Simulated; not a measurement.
**BN with one N vacancy: a line through a two-coordinate scan**

Aim: follow the energy of BN with one N vacancy (15 atoms in the cell, cell charge +3) along one coordinate, shift of N9 across the path, along [2 1 0], with the other held at path of N9 from its site (0) to the vacancy (1), 2.554 Å = −0.125.

Program: an electronic-structure code. Level of theory: DFT PBE, scalar-relativistic, plane waves, PAW. These are calculated values, not measurements.

18 further runs of the same task are left out: 18 set aside as unsound or not needed.

**1. Starting point**

Symmetry: P6_3mc, No. 186, hexagonal system. Conventional cell: a = 2.554 Å, b = 2.554 Å, c = 4.224 Å, α = 90.00°, β = 90.00°, γ = 120.00°. B (site symmetry 3m) has 4 N at 1.57 to 1.58 Å as nearest neighbours. N (site symmetry 3m) is surrounded by 4 B at 1.57 to 1.58 Å.

Coordinates:

```cif
data_structure
_symmetry_space_group_name_H-M 'P6_3mc'
_symmetry_Int_Tables_number 186
_cell_length_a 2.5541
_cell_length_b 2.5541
_cell_length_c 4.2240
_cell_angle_alpha 90.000
_cell_angle_beta 90.000
_cell_angle_gamma 120.000
_cell_volume 23.86
loop_
_atom_site_label
_atom_site_type_symbol
_atom_site_symmetry_multiplicity
_atom_site_Wyckoff_symbol
_atom_site_fract_x
_atom_site_fract_y
_atom_site_fract_z
_atom_site_occupancy
B1 B 2 b 0.66667 0.33333 0.99983 1
N1 N 2 b 0.66667 0.33333 0.62517 1
```

It goes back to an entry of the Materials Project, which need not be the stable form.

This cell was relaxed beforehand with the same method: volume 5.97 Å³/atom, gap on the mesh 5.22 eV.

**2. Plan of the line**

Atoms count from 1 in the order of the input.

An atom moved over a plane that holds its own site and a neighbouring vacancy.

First coordinate, path of N9 from its site (0) to the vacancy (1), 2.554 Å: 11 values from −0.125 to 1.125. Second coordinate, shift of N9 across the path, along [2 1 0]: 9 values from −0.700 Å.

Nothing else is relaxed (all other atoms held at the sites of the perfect crystal). Points are written as (first, second).

**3. Grid point (−0.125, −0.700 Å)**

Contents of input.yaml:

```yaml
crystal:
  lattice:
    - [-1.2770455854, -2.2119078376, -4.2240394007]
    - [-1.2770455854, -2.2119078376, 4.2240394007]
    - [-2.5540911709, 4.423815675, 0.0]
  atoms:
    - { symbol: B, position: [0.666752699, 0.6665806343, 0.8333333333] }
    - { symbol: B, position: [0.666752699, 0.6665806343, 0.3333333333] }
    - { symbol: B, position: [0.166752699, 0.1665806343, 0.8333333333] }
    - { symbol: B, position: [0.166752699, 0.1665806343, 0.3333333333] }
    - { symbol: B, position: [0.0834193657, 0.583247301, 0.1666666667] }
    - { symbol: B, position: [0.0834193657, 0.583247301, 0.6666666667] }
    - { symbol: B, position: [0.5834193657, 0.083247301, 0.1666666667] }
    - { symbol: B, position: [0.5834193657, 0.083247301, 0.6666666667] }
    - { symbol: "N", position: [1.0123150752, 0.6374871399, 0.3499505538] }
    - { symbol: "N", position: [0.3540806343, 0.979252699, 0.8333333333] }
    - { symbol: "N", position: [0.3540806343, 0.979252699, 0.3333333333] }
    - { symbol: "N", position: [0.270747301, 0.3959193657, 0.1666666667] }
    - { symbol: "N", position: [0.270747301, 0.3959193657, 0.6666666667] }
    - { symbol: "N", position: [0.770747301, 0.8959193657, 0.1666666667] }
    - { symbol: "N", position: [0.770747301, 0.8959193657, 0.6666666667] }
total_charge: 3
basis:
  ecutwfc: 420
kpoints:
  mp_grid: { grid: [6, 6, 6] }
hamiltonian:
  xc: pbe
  pseudopotentials: { kind: paw, paw: { folder: soft_1 } }
scf:
  occupations: { method: gaussian, width: 0.05 }
output:
  forces: true
  stress: true
  eigenvalues: true
  write_density: true
  write_potential: true
  elf: true
  volumetric_format: npy
```

Run with:

```console
$ dft run input.yaml --threads 4 --pin off --max-ram 8192MiB --backend cpu --events-out ev --progress --plain --runs-dir out
```

Log:

```text
Warning: RAYON_NUM_THREADS=4 ignored (pool sized by the plan → 4); use --threads N
Engine: dft, x86_64-unknown-linux-gnu
Pseudopotentials: kind: paw
Pseudopotential: B, paw, valence charge 3, recommended cutoff 420 eV (normal), <dir>
Pseudopotential: N, paw, valence charge 5, recommended cutoff 420 eV (normal), <dir>
Functional definition: PBE
  parameter kappa = 0.804
  parameter beta = 0.06672455060314922
  exchange = pbe_x(kappa = kappa, mu = beta*pi^2/3)
  correlation = pbe_c(beta = beta)
Crystal: 15 atoms, lattice volume = 95.453 Å³
Basis set: ecut = 420 eV, 1881 PW (Γ), exchange–correlation on 72×72×72 points (8 copies of the dense FFT grid, shifted against one another)
Bands: 43, of which v1, the nominal top of the filled ones, is band 28 counted from 1 (27 counted from 0)
Symmetry: 1 space group operations
Space group: P1 (ITA 1), of the structure as read, at distance tolerance 4.6e-5 Å
k-points: 112 of 216 (time reversal used)
Non-local potential: B, projectors of the file, l = 0: 2, l = 1: 2, l = 2: 1
Non-local potential: N, projectors of the file, l = 0: 2, l = 1: 2, l = 2: 1
PAW form: soft (Blöchl's): semilocal exchange-correlation on the pseudo side does not see the compensation charge
PAW one-centre angular grid: B, 110 points (default); XC on 64 Gauss nodes
PAW one-centre angular grid: N, 110 points (default); XC on 64 Gauss nodes
Initial density: superposition of atomic densities (chi_scale 0.1, normalization cell, long waves kept (reshape's long-wave potential 0.08 eV rms))
Initial wavefunctions: pseudopotential atomic-orbital guess
Functional: x = pbe(κ = 0.804, μ = 0.2195149727645171), c = pbe(β = 0.06672455060314922)
SCF iter   1: F=—  HF=-3984.954228 eV  |F-HF|=—  |Δ(HF+E_count)|=         —  Δρ=2.25e-1  dr2=5.51e1  ethr=3.10e-3  ⟨swp⟩=6.0  Hψ=19386  notcnv=0  defer=624
preconditioner: auto → Resta (q_TF=auto, 2.496 Å⁻¹)  ε∞=3.9  [insulator: Δε(μ)=0.638 eV  Ē_g=16.723 eV  σ=0.050 eV  W_gap=1.00  n_scr=18 (ndim 8)  ℏωp=28.4 eV  f_vac=0.000  D(μ)=0.00/eV (n_scr^D=0)  ε∞_Penn≈3.9]
SCF iter   2: F=—  HF=-3971.628820 eV  |F-HF|=—  |Δ(HF+E_count)|=    1.33e1  Δρ=8.44e-2  dr2=5.88e0  ethr=3.10e-3  ⟨swp⟩=3.0  Hψ=10074  notcnv=0  defer=1067
SCF iter   3: F=—  HF=-3970.032265 eV  |F-HF|=—  |Δ(HF+E_count)|=    1.60e0  Δρ=2.66e-2  dr2=4.91e-1  ethr=3.10e-3  ⟨swp⟩=2.2  Hψ=8523  notcnv=0  defer=1070
SCF iter   4: F=—  HF=-3969.952815 eV  |F-HF|=—  |Δ(HF+E_count)|=   7.94e-2  Δρ=4.97e-3  dr2=2.09e-2  ethr=8.77e-4  ⟨swp⟩=3.0  Hψ=8428  notcnv=0  defer=1076
SCF iter   5: F=—  HF=-3969.957424 eV  |F-HF|=—  |Δ(HF+E_count)|=   4.61e-3  Δρ=1.27e-3  dr2=1.55e-3  ethr=3.74e-5  ⟨swp⟩=2.1  Hψ=6876  notcnv=0  defer=1076
SCF iter   6: F=—  HF=-3969.958374 eV  |F-HF|=—  |Δ(HF+E_count)|=   9.50e-4  Δρ=1.90e-4  dr2=2.64e-5  ethr=2.77e-6  ⟨swp⟩=2.2  Hψ=6432  notcnv=0  defer=1076
SCF iter   7: F=—  HF=-3969.958395 eV  |F-HF|=—  |Δ(HF+E_count)|=   2.11e-5  Δρ=4.53e-5  dr2=1.30e-6  ethr=4.71e-8  ⟨swp⟩=2.0  Hψ=7408  notcnv=0  defer=1076
SCF iter   8: F=-3969.958396 eV  HF=-3969.958396 eV  |F-HF|=5.56e-9  |Δ(HF+E_count)|=   8.47e-7  Δρ=8.55e-6  dr2=5.42e-8  ethr=1.79e-10  ⟨swp⟩=19.6  Hψ=43051  notcnv=0
SCF 1 converged in 8 iterations: F = -3969.958396 eV  dr2 = 5.42e-8
SCF converged after 8 iterations
Free energy (F): -3969.958396 eV
Harris-Foulkes:  -3969.958396 eV  (|F-HF|=5.56e-9)
Internal energy: -3969.955718 eV  (E = F + TS)
E sigma→0 (E₀):  -3969.957057 eV
Entropy (-TS):   -0.002678 eV (-0.179 meV/atom)
Fermi energy:    9.456090 eV
--- Per-component energies (eV) ---
  E_band       = 119.257639
  E_kinetic    = 1251.328645
  E_local      = -1409.554612  (includes V_loc(G=0)·N_el)
  E_nonlocal   = 305.377924
  E_hartree    = 462.816551
  E_xc         = -644.183052
  E_vxc        = -791.677359  (∫ρ·V_xc dr)
  E_paw        = -1520.594041  (= ΣΔE_a)
  E_vpaw       = -161.857884  (= ΣTr[D̂ρ^β])
  E_aug_tail   = 0.006192  (compensation charges beyond the density's cutoff)
  E_ewald      = -2415.153325
  E_smearing   = -0.002678  (= −TS)
  E_closure    = -0.000000  (closes the sum)
  E_deformation_potential = 58.272820  (in the stress; not in F)
  Σ components = -3969.958396   (vs F -3969.958396, Δ=0.00e0)
--- Forces (eV/Å), atoms counted from 1 ---
  atom   1  B      0.24232697    -0.35486596     3.84352546
  atom   2  B     -1.56781061    -1.59617181     1.83901106
  atom   3  B      0.01628039    -0.00880948     0.26675499
  atom   4  B     -0.03738827    -0.11428357     1.24468722
  atom   5  B     10.03956625   -21.61141384   -17.22242545
  atom   6  B     -1.27197477    -3.18663781    -1.95922286
  atom   7  B      3.89813105     0.62738552    -2.90292586
  atom   8  B      1.53899951     1.16720629    -1.90234613
  atom   9  N     -6.13392036    28.46697785    14.78721277
  atom  10  N     -3.24660186     0.19543947     1.08139034
  atom  11  N     -3.45068750    -2.01173830     2.29730409
  atom  12  N      0.71165146    -0.84120385    -1.40951525
  atom  13  N     -0.04193365     0.24685819    -0.18611349
  atom  14  N     -0.38482382    -1.04906621     0.85161120
  atom  15  N     -0.31168317     0.07018712    -0.62900033
  max |Σ_I F_I| component: 1.36e-4 eV/Å
--- Stress (GPa, compression-positive) ---
       36.490610     -17.268635     -15.614567
      -17.268632      52.785052      15.009675
      -15.614567      15.009669      29.579203
  P = ⅓ Tr σ = 39.6183 GPa (396.183 kbar)
--- Band table (eV; the first three rows and the last of 112) ---
  k-point 0: bands = ["-10.4415", "-7.3079", "-5.6687", "-5.4825", "-4.8957", "-4.7265", "-4.6299", "-0.2902", "0.1256", "0.7218", "0.9706", "1.3993", "1.5996", "2.5908", "3.7801", "4.9455", "5.5431", "6.1735", "6.3294", "6.5892", "7.0454", "7.1864", "7.2348", "7.3941", "7.9363", "8.7834", "9.4290", "9.6217", "10.5493", "13.2399", "14.2527", "14.9054", "15.9662", "16.2440", "17.6383", "17.8179", "18.0144", "18.5991", "19.0005", "19.3888", "19.4933", "20.0378", "20.3915"]
  k-point 1: bands = ["-10.3676", "-7.3894", "-5.8856", "-5.4632", "-4.9288", "-4.7603", "-4.6299", "-0.1479", "0.1735", "0.9645", "1.2105", "1.6241", "1.8501", "2.8351", "3.3670", "5.0526", "5.4906", "6.0647", "6.2864", "6.3762", "6.7273", "6.9889", "7.1799", "7.4691", "7.9105", "8.6932", "9.0779", "9.2521", "10.4962", "13.0146", "14.3484", "15.1034", "15.6465", "16.3158", "17.7400", "18.2282", "18.3887", "18.7788", "19.2348", "19.5207", "19.7169", "20.3157", "20.6764"]
  k-point 2: bands = ["-10.1969", "-7.6329", "-6.0862", "-5.4984", "-4.9971", "-4.8317", "-4.6979", "0.0355", "0.2740", "1.7652", "1.8684", "2.0488", "2.4332", "2.6225", "3.8653", "4.5836", "4.9971", "5.3601", "5.6018", "5.9144", "6.7937", "6.9832", "7.3807", "7.5099", "7.6797", "8.2554", "8.6351", "8.7668", "10.4375", "12.8287", "13.7935", "15.2012", "15.4436", "16.6595", "17.9431", "18.6393", "19.0712", "19.4401", "19.8081", "19.9536", "20.3389", "20.6789", "21.1593"]
  k-point 111: bands = ["-9.7879", "-6.9244", "-6.8338", "-6.7041", "-5.9888", "-4.8497", "-4.0041", "-0.0286", "1.8169", "2.2725", "2.6914", "2.8315", "3.3817", "3.6207", "4.1747", "4.5125", "4.8762", "5.1634", "5.2886", "5.3432", "6.1441", "6.2116", "6.4918", "6.7390", "7.3255", "8.1159", "8.1835", "8.9186", "10.1565", "12.7202", "12.9666", "13.6741", "14.6517", "15.7876", "17.5666", "18.6701", "19.0368", "19.3249", "19.7414", "20.5016", "21.6108", "21.9589", "22.1782"]
```

Wall time 12 s (4 threads of Intel Xeon 6975P-C (Granite Rapids), shared host); peak memory 0.67 GiB.

Density in a lattice plane of the grid's cell (edges 4.94 and 4.94 Å, at 0.167 of the third edge), which holds B and N.

Values in e/Å³, 12 rows by 12 columns:
```
0.36 0.23 0.44 0.83 0.90 0.60 0.42 0.71 2.03 3.36 3.41 1.30
0.18 0.26 0.61 0.86 0.58 0.27 0.24 0.72 2.47 3.29 1.92 0.48
0.25 0.47 0.72 0.60 0.28 0.13 0.21 0.66 1.46 1.29 0.49 0.20
0.75 0.72 0.68 0.47 0.26 0.21 0.30 0.52 0.61 0.38 0.25 0.41
1.35 0.54 0.76 0.72 0.72 0.65 0.53 0.42 0.29 0.23 0.42 1.00
1.00 0.73 1.14 1.98 2.38 1.45 0.64 0.29 0.18 0.24 0.56 1.10
0.47 0.69 1.92 3.35 3.20 1.31 0.39 0.16 0.14 0.22 0.39 0.52
0.23 0.68 2.40 3.33 1.88 0.50 0.17 0.13 0.16 0.19 0.20 0.18
0.20 0.64 1.48 1.32 0.49 0.17 0.17 0.26 0.28 0.23 0.15 0.11
0.29 0.52 0.61 0.37 0.18 0.20 0.39 0.46 0.40 0.36 0.24 0.21
0.52 0.40 0.31 0.24 0.29 0.47 0.64 0.37 0.71 0.74 0.70 0.64
0.62 0.31 0.30 0.45 0.66 0.77 0.60 0.68 1.17 1.96 2.41 1.48
```
Columns run along the first of these edges and rows up along the second, over one cell in 12 and 12 even steps from the bottom left corner. Atoms in the plane (fractional): B at (0.08, 0.58), B at (0.58, 0.08), N at (0.27, 0.40), N at (0.77, 0.90).

ELF in the same plane.

Values, 12 rows by 12 columns:
```
0.39 0.18 0.52 0.69 0.75 0.63 0.31 0.71 0.82 0.20 0.39 0.80
0.06 0.20 0.63 0.77 0.66 0.27 0.21 0.67 0.67 0.38 0.65 0.44
0.15 0.36 0.70 0.69 0.30 0.05 0.17 0.65 0.83 0.75 0.39 0.07
0.55 0.19 0.27 0.41 0.24 0.16 0.22 0.51 0.64 0.35 0.14 0.40
0.57 0.01 0.34 0.73 0.65 0.62 0.52 0.35 0.25 0.21 0.50 0.81
0.42 0.26 0.87 0.80 0.65 0.83 0.73 0.35 0.18 0.34 0.68 0.85
0.34 0.66 0.79 0.23 0.37 0.78 0.54 0.18 0.13 0.27 0.54 0.62
0.20 0.64 0.68 0.41 0.62 0.48 0.14 0.11 0.17 0.20 0.22 0.17
0.15 0.66 0.85 0.77 0.43 0.10 0.14 0.34 0.31 0.26 0.13 0.05
0.21 0.51 0.66 0.37 0.09 0.15 0.37 0.17 0.11 0.45 0.37 0.19
0.51 0.29 0.23 0.20 0.26 0.46 0.28 0.01 0.47 0.83 0.69 0.64
0.69 0.24 0.35 0.52 0.62 0.68 0.27 0.34 0.91 0.82 0.65 0.84
```
Columns run along the first of these edges and rows up along the second, over one cell in 12 and 12 even steps from the bottom left corner. Atoms in the plane (fractional): B at (0.08, 0.58), B at (0.58, 0.08), N at (0.27, 0.40), N at (0.77, 0.90).

Both are smooth fields of the valence electrons: close to the nuclei they are not physical.

Outside the cores ELF peaks at 0.94 on the B–N line, 0.8 Å from B; 0.91 between the atoms, 0.6 Å from B.

**4. Point (−0.125, −0.525 Å)**

Changes to input.yaml since step 3:

```diff
@@ -14,3 +14,3 @@
     - { symbol: B, position: [0.5834193657, 0.083247301, 0.6666666667] }
-    - { symbol: "N", position: [1.0123150752, 0.6374871399, 0.3499505538] }
+    - { symbol: "N", position: [0.972756465, 0.5979285297, 0.3301712487] }
     - { symbol: "N", position: [0.3540806343, 0.979252699, 0.8333333333] }
```

Run with:

```console
$ dft run input.yaml --threads 4 --pin off --max-ram 8192MiB --backend cpu --events-out ev --progress --plain --runs-dir out
```

Log, cut to the lines that bear on the results:

```text
Warning: RAYON_NUM_THREADS=4 ignored (pool sized by the plan → 4); use --threads N
[...]
[... 4 set-up lines as earlier in the session ...]
[...]
Crystal: 15 atoms, lattice volume = 95.453 Å³
Basis set: ecut = 420 eV, 1881 PW (Γ), exchange–correlation on 72×72×72 points (8 copies of the dense FFT grid, shifted against one another)
Bands: 43, of which v1, the nominal top of the filled ones, is band 28 counted from 1 (27 counted from 0)
[... 2 set-up lines as earlier in the session ...]
k-points: 112 of 216 (time reversal used)
[...]
SCF iter   1: F=—  HF=-3986.992362 eV  |F-HF|=—  |Δ(HF+E_count)|=         —  Δρ=2.24e-1  dr2=5.47e1  ethr=3.10e-3  ⟨swp⟩=6.0  Hψ=19348  notcnv=0  defer=637
[...]
SCF converged after 9 iterations
Free energy (F): -3971.784635 eV
[...]
E sigma→0 (E₀):  -3971.782939 eV
Entropy (-TS):   -0.003391 eV (-0.226 meV/atom)
Fermi energy:    9.282506 eV
[...]
--- Forces (eV/Å), atoms counted from 1 ---
  atom   1  B      0.17078947    -0.22412817     4.00301497
  atom   2  B     -1.03502813    -1.53198530     1.03795751
  atom   3  B      0.06483357    -0.01513929     0.03494112
  atom   4  B      0.13305782     0.12775935     0.59671918
  atom   5  B      4.48209246   -20.18044612   -14.80132707
  atom   6  B     -0.94588372    -3.49034759    -1.96113909
  atom   7  B      3.17802321     0.58204762    -2.29051389
  atom   8  B      2.42606138     1.37945432    -1.60379265
[...]
--- Stress (GPa, compression-positive) ---
       26.599914     -10.572321      -9.369441
      -10.572319      54.619312      14.387377
       -9.369441      14.387374      27.043429
  P = ⅓ Tr σ = 36.0876 GPa (360.876 kbar)
--- Band table (eV; the first three rows and the last of 112) ---
[...]
```

Wall time 9.6 s (4 threads of Intel Xeon 6975P-C (Granite Rapids), shared host); peak memory 0.65 GiB.

Density in a lattice plane of the grid's cell (edges 4.94 and 4.94 Å, at 0.167 of the third edge), which holds B and N.

Ten even steps from '0' (0.12 e/Å³) to '9' (3.43 e/Å³):
```
100001122211111247999742
000011222110011369999631
000012221100001379996310
000112110000001368752100
001111100000001244321000
111111100000001122100000
221111100000001110000011
321111111111110000001123
321122233321110000011244
321234566542100000012344
111247999742100000012222
011369999631000000011111
001369996310000000000000
001367753100000000000000
001244321000000000000000
001121100000000000000000
001110000000010001000000
100000000001110111111111
110000000111111122233321
100000111121111234566542
```
Columns run along the first of these edges and rows up along the second, over one cell in 24 and 20 even steps from the bottom left corner. Atoms in the plane (fractional): B at (0.08, 0.58), B at (0.58, 0.08), N at (0.27, 0.40), N at (0.77, 0.90).

ELF in the same plane.

Ten even steps from '0' (0.01) to '9' (0.91):
```
632356677875336998534898
311357778764347985114786
002467887532247874246762
013578875310147887777520
124688753100147898864100
333456531000136887531113
631024443222234554212356
610025776655443322235788
510269987888753222457899
512699877899753223568998
436998534798742123568897
347884104787421123467775
247874236764100123344432
147887776531001223332110
147899874200123333321000
136888631001232212322100
234664210123320013554322
433332112344310036876655
642223334565200379987888
742234566776313899977899
```
Columns run along the first of these edges and rows up along the second, over one cell in 24 and 20 even steps from the bottom left corner. Atoms in the plane (fractional): B at (0.08, 0.58), B at (0.58, 0.08), N at (0.27, 0.40), N at (0.77, 0.90).

Both are smooth fields of the valence electrons: close to the nuclei they are not physical.

The highest ELF values outside the cores: 0.93 on the B–N line, 0.8 Å from B; 0.91 between the atoms, 0.6 Å from B.

**5. Point (−0.125, −0.350 Å)**

Changes to input.yaml since step 4:

```diff
@@ -14,3 +14,3 @@
     - { symbol: B, position: [0.5834193657, 0.083247301, 0.6666666667] }
-    - { symbol: "N", position: [0.972756465, 0.5979285297, 0.3301712487] }
+    - { symbol: "N", position: [0.9331978548, 0.5583699194, 0.3103919436] }
     - { symbol: "N", position: [0.3540806343, 0.979252699, 0.8333333333] }
```

Run with:

```console
$ dft run input.yaml --threads 4 --pin off --max-ram 8192MiB --backend cpu --events-out ev --progress --plain --runs-dir out
```

Log, cut to the lines that bear on the results:

```text
[...]
SCF converged after 9 iterations
Free energy (F): -3973.858672 eV
[...]
E sigma→0 (E₀):  -3973.856971 eV
Entropy (-TS):   -0.003403 eV (-0.227 meV/atom)
Fermi energy:    9.141105 eV
[...]
--- Forces (eV/Å), atoms counted from 1 ---
  atom   1  B      0.00969020    -0.10644527     4.17180718
  atom   2  B     -0.39756507    -1.37793545     0.44041284
  atom   3  B      0.02814650    -0.00351769    -0.20177044
  atom   4  B      0.28417130     0.28920601     0.10897230
  atom   5  B     -0.33949047   -15.08655778   -10.93262081
  atom   6  B     -0.75795442    -3.77391910    -1.94147965
  atom   7  B      2.11149370     0.16922003    -1.57237458
  atom   8  B      3.10887729     1.59183445    -1.41843561
[...]
--- Stress (GPa, compression-positive) ---
       20.635003      -4.401236      -3.202044
       -4.401237      48.728157      11.195498
       -3.202045      11.195492      23.870497
  P = ⅓ Tr σ = 31.0779 GPa (310.779 kbar)
--- Band table (eV; the first three rows and the last of 112) ---
[...]
```

It took 9.8 s on 4 threads of Intel Xeon 6975P-C (Granite Rapids), shared host; peak memory 0.68 GiB.

**6. The run at (−0.125, −0.175 Å)**

Changes to input.yaml since step 5:

```diff
@@ -14,3 +14,3 @@
     - { symbol: B, position: [0.5834193657, 0.083247301, 0.6666666667] }
-    - { symbol: "N", position: [0.9331978548, 0.5583699194, 0.3103919436] }
+    - { symbol: "N", position: [0.8936392446, 0.5188113092, 0.2906126384] }
     - { symbol: "N", position: [0.3540806343, 0.979252699, 0.8333333333] }
```

Run with:

```console
$ dft run input.yaml --threads 4 --pin off --max-ram 8192MiB --backend cpu --events-out ev --progress --plain --runs-dir out
```

Log, cut to the lines that bear on the results:

```text
Warning: RAYON_NUM_THREADS=4 ignored (pool sized by the plan → 4); use --threads N
[...]
[... 4 set-up lines as earlier in the session ...]
[...]
Crystal: 15 atoms, lattice volume = 95.453 Å³
Basis set: ecut = 420 eV, 1881 PW (Γ), exchange–correlation on 72×72×72 points (8 copies of the dense FFT grid, shifted against one another)
Bands: 43, of which v1, the nominal top of the filled ones, is band 28 counted from 1 (27 counted from 0)
[... 2 set-up lines as earlier in the session ...]
k-points: 112 of 216 (time reversal used)
[...]
SCF iter   1: F=—  HF=-3990.098365 eV  |F-HF|=—  |Δ(HF+E_count)|=         —  Δρ=2.12e-1  dr2=4.92e1  ethr=3.10e-3  ⟨swp⟩=6.0  Hψ=19154  notcnv=0  defer=620
[...]
SCF converged after 9 iterations
Free energy (F): -3975.696157 eV
[...]
E sigma→0 (E₀):  -3975.693742 eV
Entropy (-TS):   -0.004829 eV (-0.322 meV/atom)
Fermi energy:    9.017106 eV
[...]
--- Forces (eV/Å), atoms counted from 1 ---
  atom   1  B     -0.19543778    -0.03838095     4.22283265
  atom   2  B      0.18983728    -1.21640940     0.05733801
  atom   3  B     -0.07212619     0.00527159    -0.40040397
  atom   4  B      0.36857938     0.32213247    -0.16458067
  atom   5  B     -2.99046138    -8.82696978    -7.07403797
  atom   6  B     -0.75526261    -3.92626657    -1.87627414
  atom   7  B      1.02953403    -0.43547330    -0.87533632
  atom   8  B      3.46492598     1.76954641    -1.36555067
[...]
--- Stress (GPa, compression-positive) ---
       18.474349      -0.832022       0.916683
       -0.832027      38.196686       7.151492
        0.916678       7.151485      21.580094
  P = ⅓ Tr σ = 26.0837 GPa (260.837 kbar)
--- Band table (eV; the first three rows and the last of 112) ---
[...]
```

It took 11 s on 4 threads of Intel Xeon 6975P-C (Granite Rapids), shared host; peak memory 0.68 GiB.

(Continued in part 2 of 2.)
